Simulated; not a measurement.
# CO on Rh (Rhodium) (111)

This session takes Rh (Rhodium) and sets out to compare the adsorption sites of CO.

The COD entry's cell or inner coordinates are ideal or old and differ from later refinements, so a difference from it is no clean test against experiment.

Program: an electronic-structure code. Level of theory: DFT PBE, scalar-relativistic, plane waves, PAW. These are calculated values, not measurements.

3 further runs of the same task are left out: 3 set aside as unsound or not needed. Runs told in other sessions of the task aren't counted.

### 1 The starting structure

Symmetry: P3m1, No. 156, trigonal system. Conventional cell: a = 2.708 Å, b = 2.708 Å, c = 23.634 Å, α = 90.00°, β = 90.00°, γ = 120.00°. Rh (site symmetry 3m) has 9 Rh at 2.71 Å in its first shell of neighbours. Rh (site symmetry 3m) has 12 Rh at 2.67 to 2.71 Å in its first shell of neighbours. Rh (site symmetry 3m) has 9 Rh at 2.68 to 2.71 Å in its first shell of neighbours.

Coordinates:

```
CELL_PARAMETERS angstrom
4.69075 0.00000 0.00000
-2.34537 4.06231 0.00000
0.00000 0.00000 23.63372
ATOMIC_POSITIONS crystal
Rh 0.00000 0.33333 0.35966
Rh 0.33333 0.00000 0.35966
Rh 0.66667 0.66667 0.35966
Rh 0.33333 0.33333 0.45322
Rh 0.66667 0.00000 0.45322
Rh 0.00000 0.66667 0.45322
Rh 0.66667 0.33333 0.54465
Rh 0.00000 0.00000 0.54465
Rh 0.33333 0.66667 0.54465
Rh 0.00000 0.33333 0.63671
Rh 0.33333 0.00000 0.63671
Rh 0.66667 0.66667 0.63671
```

Planes are indexed in the bulk's conventional cell (Fm-3m (No. 225)), a = 3.830 Å, b = 3.830 Å, c = 3.830 Å, α = 90.00°, β = 90.00°, γ = 90.00°.

It is a (111) slab, 6.6 Å thick as cut, with 17 Å of vacuum; its outer planes are Rh (top) and Rh (bottom). An earlier relaxation, lower half held, gave -76829.7646 eV, work function 5.11 eV.

### 2 CO put at a top (Rh) site

The input, input.yaml:

```yaml
crystal:
  lattice:
    - [4.6907459877, 0.0, 0.0]
    - [-2.3453729939, 4.0623051881, 0.0]
    - [0.0, 0.0, 26.7837165935]
  atoms:
    - { symbol: Rh, position: [0.0, 0.3333333333, 0.317357002] }
    - { symbol: Rh, position: [0.3333333333, 0.0, 0.317357002] }
    - { symbol: Rh, position: [0.6666666667, 0.6666666667, 0.317357002] }
    - { symbol: Rh, position: [0.3333333333, 0.3333333333, 0.3999160769] }
    - { symbol: Rh, position: [0.6666666667, 0.0, 0.3999160769] }
    - { symbol: Rh, position: [0.0, 0.6666666667, 0.3999160769] }
    - { symbol: Rh, position: [0.6666666667, 0.3333333333, 0.4805969955] }
    - { symbol: Rh, position: [0.0, 0.0, 0.4805969955] }
    - { symbol: Rh, position: [0.3333333333, 0.6666666667, 0.4805969955] }
    - { symbol: Rh, position: [0.0, 0.3333333333, 0.5618230855] }
    - { symbol: Rh, position: [0.3333333333, 0.0, 0.5618230855] }
    - { symbol: Rh, position: [0.6666666667, 0.6666666667, 0.5618230855] }
    - { symbol: C, position: [0.0, 0.3333333333, 0.6454559896] }
    - { symbol: O, position: [0.0, 0.3333333333, 0.6883925252] }
basis:
  ecutwfc: 420
kpoints:
  mp_grid: { grid: [6, 6, 1] }
hamiltonian:
  xc: pbe
scf:
  occupations: { method: gaussian, width: 0.1 }
output:
  forces: true
  eigenvalues: true
  write_density: true
  write_potential: true
  elf: true
  volumetric_format: npy
relax:
  adjacent_minimum: "off"
  f_tol: 0.03
  max_steps: 70
  constraints: [{ sites: [0, 1, 2, 3, 4, 5] }]
efield:
  axis: 3
  dipole_correction: true
```

Started as:

```bash
> dft run input.yaml --threads 4 --pin off --max-ram 10240MiB --backend cpu --events-out ev --progress --plain --runs-dir out
```

What it wrote:

```text
Warning: RAYON_NUM_THREADS=4 ignored (pool sized by the plan → 4); use --threads N
Engine: dft, aarch64-unknown-linux-gnu
Pseudopotentials: kind: paw
Pseudopotential: Rh, paw, valence charge 17, recommended cutoff 420 eV (normal), Rh.paw
Pseudopotential: C, paw, valence charge 4, recommended cutoff 420 eV (normal), C.paw
Pseudopotential: O, paw, valence charge 6, recommended cutoff 420 eV (normal), O.paw
Functional definition: PBE
  parameter kappa = 0.804
  parameter beta = 0.06672455060314922
  exchange = pbe_x(kappa = kappa, mu = beta*pi^2/3)
  correlation = pbe_c(beta = beta)
Crystal: 14 atoms, lattice volume = 510.370 Å³
Basis set: ecut = 420 eV, 9983 PW (Γ), exchange–correlation on 64×64×360 points (8 copies of the dense FFT grid, shifted against one another)
Bands: 129, of which v1, the nominal top of the filled ones, is band 107 counted from 1 (106 counted from 0)
Symmetry: 6 space group operations
Space group: P31m (ITA 157), of the structure as read, at distance tolerance 8.0e-5 Å
k-points: 7 of 36 (time reversal used)
Non-local potential: Rh, projectors of the file, l = 0: 3, l = 1: 2, l = 2: 2, l = 3: 1
Non-local potential: C, projectors of the file, l = 0: 2, l = 1: 2, l = 2: 1
Non-local potential: O, projectors of the file, l = 0: 2, l = 1: 2, l = 2: 1
PAW form: soft (Blöchl's): semilocal exchange-correlation on the pseudo side does not see the compensation charge
PAW one-centre angular grid: Rh, 590 points (default); XC on 64 Gauss nodes
PAW one-centre angular grid: C, 110 points (default); XC on 64 Gauss nodes
PAW one-centre angular grid: O, 110 points (default); XC on 64 Gauss nodes
Initial density: superposition of atomic densities (neutral atoms: chi_scale 0, normalization atom), corrected by the library's trained network
Initial wavefunctions: pseudopotential atomic-orbital guess
Functional: x = pbe(κ = 0.804, μ = 0.2195149727645171), c = pbe(β = 0.06672455060314922)
SCF iter   1: F=—  HF=-77647.470400 eV  |F-HF|=—  |Δ(HF+E_count)|=         —  Δρ=7.37e-3  dr2=1.08e0  ethr=1.77e-3  p=-0.017 e·Å  D=-6.00e-3 V/Å  ΔV_dip=0.16 eV  dr2_dipole=4.32e-2  V_vac-E_F(+/−)=5.12/4.96 eV  ⟨swp⟩=7.3  Hψ=3770  notcnv=0  defer=10
efield: sawtooth ramp at fractional position 0.9529 (placed from the atoms, in the widest stretch of the axis that holds none; the zero of the levels goes with the place), width 0.1000; the density the first Hamiltonian is built on has a dipole p = -0.017 e·Å; the dipole correction subtracts the counter field D = -6.00e-3 V/Å, which shifts the + side's vacuum level by +0.16 eV against the − side's; the planar-averaged density in the ramp window peaks in size at 5.3e-5 e/Å³
preconditioner: auto → LDOS  [metal: Δε(μ)=0.018 eV  Ē_g=5.885 eV  σ=0.100 eV  W_gap=0.10  n_scr=110 (ndim 8)  ℏωp=17.9 eV  f_vac=0.582  D(μ)=16.43/eV (n_scr^D=110)  β→1.0]
SCF iter   2: F=—  HF=-77647.458105 eV  |F-HF|=—  |Δ(HF+E_count)|=   1.23e-2  Δρ=3.40e-3  dr2=1.19e-1  ethr=5.06e-4  p=0.026 e·Å  D=9.08e-3 V/Å  ΔV_dip=-0.24 eV  dr2_dipole=1.62e-2  V_vac-E_F(+/−)=4.88/5.13 eV  ⟨swp⟩=2.0  Hψ=1077  notcnv=0  defer=50
SCF iter   3: F=—  HF=-77647.453478 eV  |F-HF|=—  |Δ(HF+E_count)|=   4.63e-3  Δρ=1.71e-3  dr2=2.27e-2  ethr=5.54e-5  p=0.017 e·Å  D=5.90e-3 V/Å  ΔV_dip=-0.16 eV  dr2_dipole=4.42e-5  V_vac-E_F(+/−)=4.98/5.13 eV  ⟨swp⟩=2.0  Hψ=1306  notcnv=0  defer=50
SCF iter   4: F=—  HF=-77647.449899 eV  |F-HF|=—  |Δ(HF+E_count)|=   3.58e-3  Δρ=3.98e-4  dr2=1.32e-3  ethr=1.06e-5  p=0.020 e·Å  D=7.24e-3 V/Å  ΔV_dip=-0.19 eV  dr2_dipole=4.51e-5  V_vac-E_F(+/−)=4.94/5.13 eV  ⟨swp⟩=2.3  Hψ=1258  notcnv=0  defer=50
SCF iter   5: F=—  HF=-77647.450462 eV  |F-HF|=—  |Δ(HF+E_count)|=   5.63e-4  Δρ=1.01e-4  dr2=8.99e-5  ethr=6.17e-7  p=0.020 e·Å  D=7.03e-3 V/Å  ΔV_dip=-0.19 eV  dr2_dipole=1.28e-5  V_vac-E_F(+/−)=4.95/5.13 eV  ⟨swp⟩=2.6  Hψ=1316  notcnv=0  defer=42
SCF iter   6: F=-77647.450540 eV  HF=-77647.450540 eV  |F-HF|=4.93e-7  |Δ(HF+E_count)|=   7.85e-5  Δρ=3.08e-5  dr2=1.03e-5  ethr=1.05e-8  p=0.020 e·Å  D=7.01e-3 V/Å  ΔV_dip=-0.19 eV  dr2_dipole=4.67e-7  V_vac-E_F(+/−)=4.95/5.13 eV  ⟨swp⟩=24.1  Hψ=9210  notcnv=0
SCF 1 converged in 6 iterations: F = -77647.450540 eV  dr2 = 1.03e-5
  Residual-converged pass: ⟨swp⟩=1.0  Hψ=931  notcnv=0  max |occ|·‖R‖ = 7.0e-9 eV (tolerance 1.0e-8 eV)  dr2=1.03e-5  dr2_onsite=2.69e-7  max |Δocc| = 7.7e-11
relax step   1: F+E_penalty+E_count = -77647.45053968 eV  Δ(F+E_penalty+E_count) = +0.000e0 eV  max|allowed force component| = 3.022e0 eV/Å  Δτ_max = 0.0000 Å  (6 SCF iters, dr2 threshold 2.25e-5 eV, accepted)
[... from here on, the SCF cycles and remarks between the steps are left out ...]
relax step   2: F+E_penalty+E_count = -77648.21717725 eV  Δ(F+E_penalty+E_count) = -7.666e-1 eV  max|allowed force component| = 2.122e0 eV/Å  Δτ_max = 0.1939 Å  (6 SCF iters, dr2 threshold 1.00e-4 eV, accepted)
relax step   3: F+E_penalty+E_count = -77647.90662582 eV  Δ(F+E_penalty+E_count) = +3.106e-1 eV  max|allowed force component| = 5.562e0 eV/Å  Δτ_max = 0.1317 Å  (6 SCF iters, dr2 threshold 1.00e-4 eV, rejected (line search))
relax step   4: F+E_penalty+E_count = -77648.27254182 eV  Δ(F+E_penalty+E_count) = -5.536e-2 eV  max|allowed force component| = 1.806e0 eV/Å  Δτ_max = 0.0658 Å  (9 SCF iters, accepted)
relax step   5: F+E_penalty+E_count = -77648.30745389 eV  Δ(F+E_penalty+E_count) = -3.491e-2 eV  max|allowed force component| = 2.475e-1 eV/Å  Δτ_max = 0.0393 Å  (5 SCF iters, dr2 threshold 1.00e-4 eV, accepted)
relax step   6: F+E_penalty+E_count = -77648.30776290 eV  Δ(F+E_penalty+E_count) = -3.090e-4 eV  max|allowed force component| = 2.969e-3 eV/Å  Δτ_max = 0.0027 Å  (4 SCF iters, dr2 threshold 3.83e-6 eV, accepted)
relax step   7: F+E_penalty+E_count = -77648.30776388 eV  Δ(F+E_penalty+E_count) = -9.824e-7 eV  max|allowed force component| = 3.210e-3 eV/Å  Δτ_max = 0.0000 Å  (5 SCF iters, accepted)
WARN: The output density's exchange-correlation potential varies sharply where the density is thin. Do not read a vacuum level from v_tot or v_xc, or from such a field of the output density. On a cell that repeats whose density bears no net charge and no dipole along the vacuum's axis use v_es (v_loc + v_h of the components); under efield.dipole_correction with no amplitude use v_es + v_field, which holds any external_charges[].barrier, or the levels of the report's work_function block, which leave it out; under a non-zero efield.amplitude the vacuum is tilted and has no level; on a cell that repeats and bears such a dipole with no correction it is tilted too, and efield.dipole_correction with no amplitude gives each side of its ramp a level where efield: is served; in a cell that repeats whose density bears a net charge (total_charge, or a fill off its count) it is curved and has none; of a slab under crystal.periodic whose density bears no net charge use v_es, which has a level on each side, short of where the two are joined; of another it falls or rises all the way out and has none; of a slab beside external_charges read slab_vacuum_level instead, which it has where they leave it neutral. The grid or the basis barely resolves most such structure, and the values can differ between equally converged runs; as a rule a tighter scf.convergence.dr2_threshold does not remove it. Where the density itself ripples (under the LDA too) a higher basis.ecutwfc lessens it. The files hold the spikes' plane waves up to the density's cutoff. Files: v_tot_of_output_density and the like, and their columns of v_z.tsv (output.write_potential); v_xc_of_output_density and the like, and their columns of v_comp_z.tsv (output.write_potential_components). Measured: with its Gaussian average of σ = 0.25 Å subtracted twice, the exchange-correlation potential is over 0.1 eV at 897 of the grid points where the equally averaged density (valence and model cores) is under 1e-3 e/Å³, and 0.770 eV at the most among them, at an averaged density of 9.6e-4 e/Å³. The input density's (outcome.potential() and, of a run that writes arrays, v_tot and v_xc) is over 0.1 eV, so measured, at 897 points of its own thin density, 0.770 eV at the most. See output.write_potential in the manual, Limitations
SCF converged after 5 iterations
Free energy (F): -77648.307764 eV
Harris-Foulkes:  -77648.307764 eV  (|F-HF|=1.34e-8)
Internal energy: -77648.219840 eV  (E = F + TS)
E sigma→0 (E₀):  -77648.263802 eV
Entropy (-TS):   -0.087924 eV (-6.280 meV/atom)
Fermi energy:    3.931066 eV
Dipole field:    D = -0.026762 V/Å  (p = -0.075481 e·Å, saw-weighted, corrected)
Work function:   Φ+ = 5.8700 eV   Φ− = 5.1532 eV
Levels:          The Fermi level and band energies are counted from a zero that moves with the ramp; work functions are not
--- Per-component energies (eV) ---
  E_band       = -4798.581570
  E_kinetic    = 7123.498652
  E_local      = -429065.292195  (includes V_loc(G=0)·N_el)
  E_nonlocal   = 4337.867543
  E_hartree    = 209795.567085
  E_xc         = -2772.529758
  E_vxc        = -3479.638476  (∫ρ·V_xc dr)
  E_paw        = -43301.758667  (= ΣΔE_a)
  E_vpaw       = -3298.217527  (= ΣTr[D̂ρ^β])
  E_aug_tail   = 0.012709  (compensation charges beyond the density's cutoff)
  E_efield     = 0.001010  (sawtooth field / dipole correction)
  E_vefield    = -7.945600  (∫n·V_field dr)
  E_ewald      = 176234.413781
  E_smearing   = -0.087924  (= −TS)
  E_closure    = -0.000000  (closes the sum)
  Σ components = -77648.307764   (vs F -77648.307764, Δ=0.00e0)
--- Forces (eV/Å), atoms counted from 1 ---
  atom   1  Rh     0.00000000     0.00000000     0.43960154
  atom   2  Rh     0.00000000     0.00000000     0.21128089
  atom   3  Rh     0.00000000     0.00000000     0.21128089
  atom   4  Rh     0.03044048     0.00000000    -0.28511335
  atom   5  Rh    -0.01522024    -0.02636223    -0.28511335
  atom   6  Rh    -0.01522024     0.02636223    -0.28511335
  atom   7  Rh    -0.00033905    -0.00000000    -0.00138025
  atom   8  Rh     0.00016952    -0.00029362    -0.00138025
  atom   9  Rh     0.00016952     0.00029362    -0.00138025
  atom  10  Rh    -0.00000000    -0.00000000     0.00320954
  atom  11  Rh     0.00000000     0.00000000    -0.00267046
  atom  12  Rh    -0.00000000    -0.00000000    -0.00267046
  atom  13  C     -0.00000000    -0.00000000    -0.00217997
  atom  14  O     -0.00000000    -0.00000000     0.00164017
  max |Σ_I F_I| component: 1.14e-5 eV/Å
--- Band table (eV; the first three rows and the last of 7) ---
  k-point 0: bands = ["-74.9512", "-74.8877", "-74.8532", "-74.8532", "-74.8384", "-74.8273", "-74.8273", "-74.4015", "-74.3958", "-74.3481", "-74.3242", "-74.2975", "-43.0844", "-43.0081", "-42.9522", "-42.9522", "-42.9389", "-42.9294", "-42.9294", "-42.9192", "-42.8246", "-42.8036", "-42.7277", "-42.7277", "-42.7130", "-42.7130", "-42.6694", "-42.6284", "-42.6284", "-42.5274", "-42.5274", "-42.4649", "-42.4649", "-42.4275", "-42.4275", "-42.4154", "-42.4154", "-42.3847", "-42.3847", "-42.1483", "-42.1483", "-42.1481", "-42.1201", "-42.0956", "-42.0590", "-42.0516", "-42.0516", "-42.0332", "-19.3915", "-5.3534", "-3.4536", "-2.8675", "-2.2990", "-2.2990", "-2.1648", "-1.7905", "-1.5378", "-0.7903", "-0.7794", "-0.7034", "-0.7034", "-0.6907", "-0.6907", "-0.2064", "-0.2064", "-0.1209", "-0.1209", "0.1215", "0.1974", "0.2912", "0.4274", "0.8590", "0.8590", "0.9121", "0.9633", "0.9633", "1.0039", "1.0039", "1.0572", "1.0572", "1.1985", "1.2186", "1.2186", "1.5290", "1.5290", "1.5694", "1.5694", "1.6232", "1.6232", "1.6309", "1.6309", "1.6428", "1.6428", "2.4415", "2.6237", "2.6248", "2.6335", "2.6335", "2.9041", "2.9041", "2.9368", "2.9368", "3.1908", "3.1908", "3.3285", "3.7472", "3.7472", "3.7662", "3.9307", "4.1093", "4.1093", "4.1131", "4.2019", "4.2019", "4.3571", "4.3571", "4.6659", "7.3303", "7.3303", "8.0727", "8.9792", "9.0635", "9.9845", "10.5243", "10.6055", "10.7854", "10.8591", "10.8591", "11.0281"]
[... 3 lines left out ...]
--- Relaxed structure (7 steps of the walk, 6 accepted, 0 SCFs on fresh bases) ---
  F+E_penalty+E_count = -77648.30776388 eV   max|allowed force component| = 3.210e-3 eV/Å
  atoms:
    - { symbol: Rh, position: [2.7755575615628914e-17, 0.33333333333333337, 0.317357002] }
    - { symbol: Rh, position: [0.3333333333333333, -1.9164564115476365e-17, 0.317357002] }
    - { symbol: Rh, position: [0.6666666666666667, 0.6666666666666669, 0.317357002] }
    - { symbol: Rh, position: [0.3333333333333333, 0.33333333333333337, 0.39991607690000003] }
    - { symbol: Rh, position: [0.6666666666666666, -6.608470378518933e-19, 0.39991607690000003] }
    - { symbol: Rh, position: [5.551115123125783e-17, 0.6666666666666669, 0.39991607690000003] }
    - { symbol: Rh, position: [0.669334823075404, 0.33333333333333337, 0.4810904523622199] }
    - { symbol: Rh, position: [-4.336808689942018e-19, 0.0026681564087374337, 0.4810904523622199] }
    - { symbol: Rh, position: [0.3306651769245959, 0.6639985102579293, 0.4810904523622199] }
    - { symbol: Rh, position: [2.7755575615628914e-17, 0.33333333333333337, 0.5696063941642514] }
    - { symbol: Rh, position: [0.3333333333333333, -1.9164564115476365e-17, 0.5614278788350971] }
    - { symbol: Rh, position: [0.6666666666666667, 0.6666666666666669, 0.5614278788350971] }
    - { symbol: C, position: [2.7755575615628914e-17, 0.33333333333333337, 0.6379902109602038] }
    - { symbol: O, position: [2.7755575615628914e-17, 0.33333333333333337, 0.6811515420679305] }
```

Run time: 87 s. Hardware: 4 threads of Arm Neoverse V2, shared host; peak memory 1.6 GiB.

Step by step:

```
step  energy from step 1 (eV/cell)  largest force component (eV/Å)
   1                        0.0000                          3.0217
   2                       -0.7666                          2.1220
   3                       -0.4561                          5.5621
   4                       -0.8220                          1.8062
   5                       -0.8569                          0.2475
   6                       -0.8572                          0.0030
   7                       -0.8572                          0.0032
```

Step 1 is the start. Step 3 was tried and not accepted.

A dipole layer in the vacuum cancels the field that periodic copies would set up if the slab's two faces differ.

Atoms 1, 2, 3, 4, 5, 6, counted from 1, stay fixed.

Read from this run: work function 5.87 eV (top face), 5.15 eV (bottom face); dipole along +c -0.075 e·Å per cell.

Density in a lattice plane of the grid's cell (edges 4.69 and 26.78 Å, at 0.333 of the third edge), which holds Rh and C and O.

Ten even steps from '0' (0.00 e/Å³) to '9' (14.65 e/Å³):
```
000000
000000
000000
000000
000000
200000
100000
100000
400000
000040
000010
019100
000000
500000
000000
000000
000000
000000
000000
000000
```
Columns run along the first of these edges and rows up along the second, over one cell in 6 and 20 even steps from the bottom left corner. Atoms in the plane (fractional): Rh at (0.00, 0.32), Rh at (0.33, 0.40), Rh at (0.67, 0.48), Rh at (0.00, 0.57), C at (0.00, 0.64), O at (0.00, 0.68).

ELF in the same plane.

Ten even steps from ' ' (0.00) to '@' (0.88):
```
            
            
            
            
            
@@%%..  ..%%
++**      **
----::::::--
##--::------
----::--%%--
::::::::==::
::++%%++::--
==::::::::::
%%==--------
    ......  
            
            
            
            
            
```
Columns run along the first of these edges and rows up along the second, over one cell in 6 and 20 even steps from the bottom left corner. Atoms in the plane (fractional): Rh at (0.00, 0.32), Rh at (0.33, 0.40), Rh at (0.67, 0.48), Rh at (0.00, 0.57), C at (0.00, 0.64), O at (0.00, 0.68).

Both are smooth fields of the valence electrons: close to the nuclei they are not physical.

The highest ELF values outside the cores: 0.90 beside O, off the lines to its neighbours, 0.5 Å from O; 0.89 in the shell around C, 0.5 Å from C; 0.84 on the C–O line, 0.5 Å from C.

(Continued in part 2 of 4.)
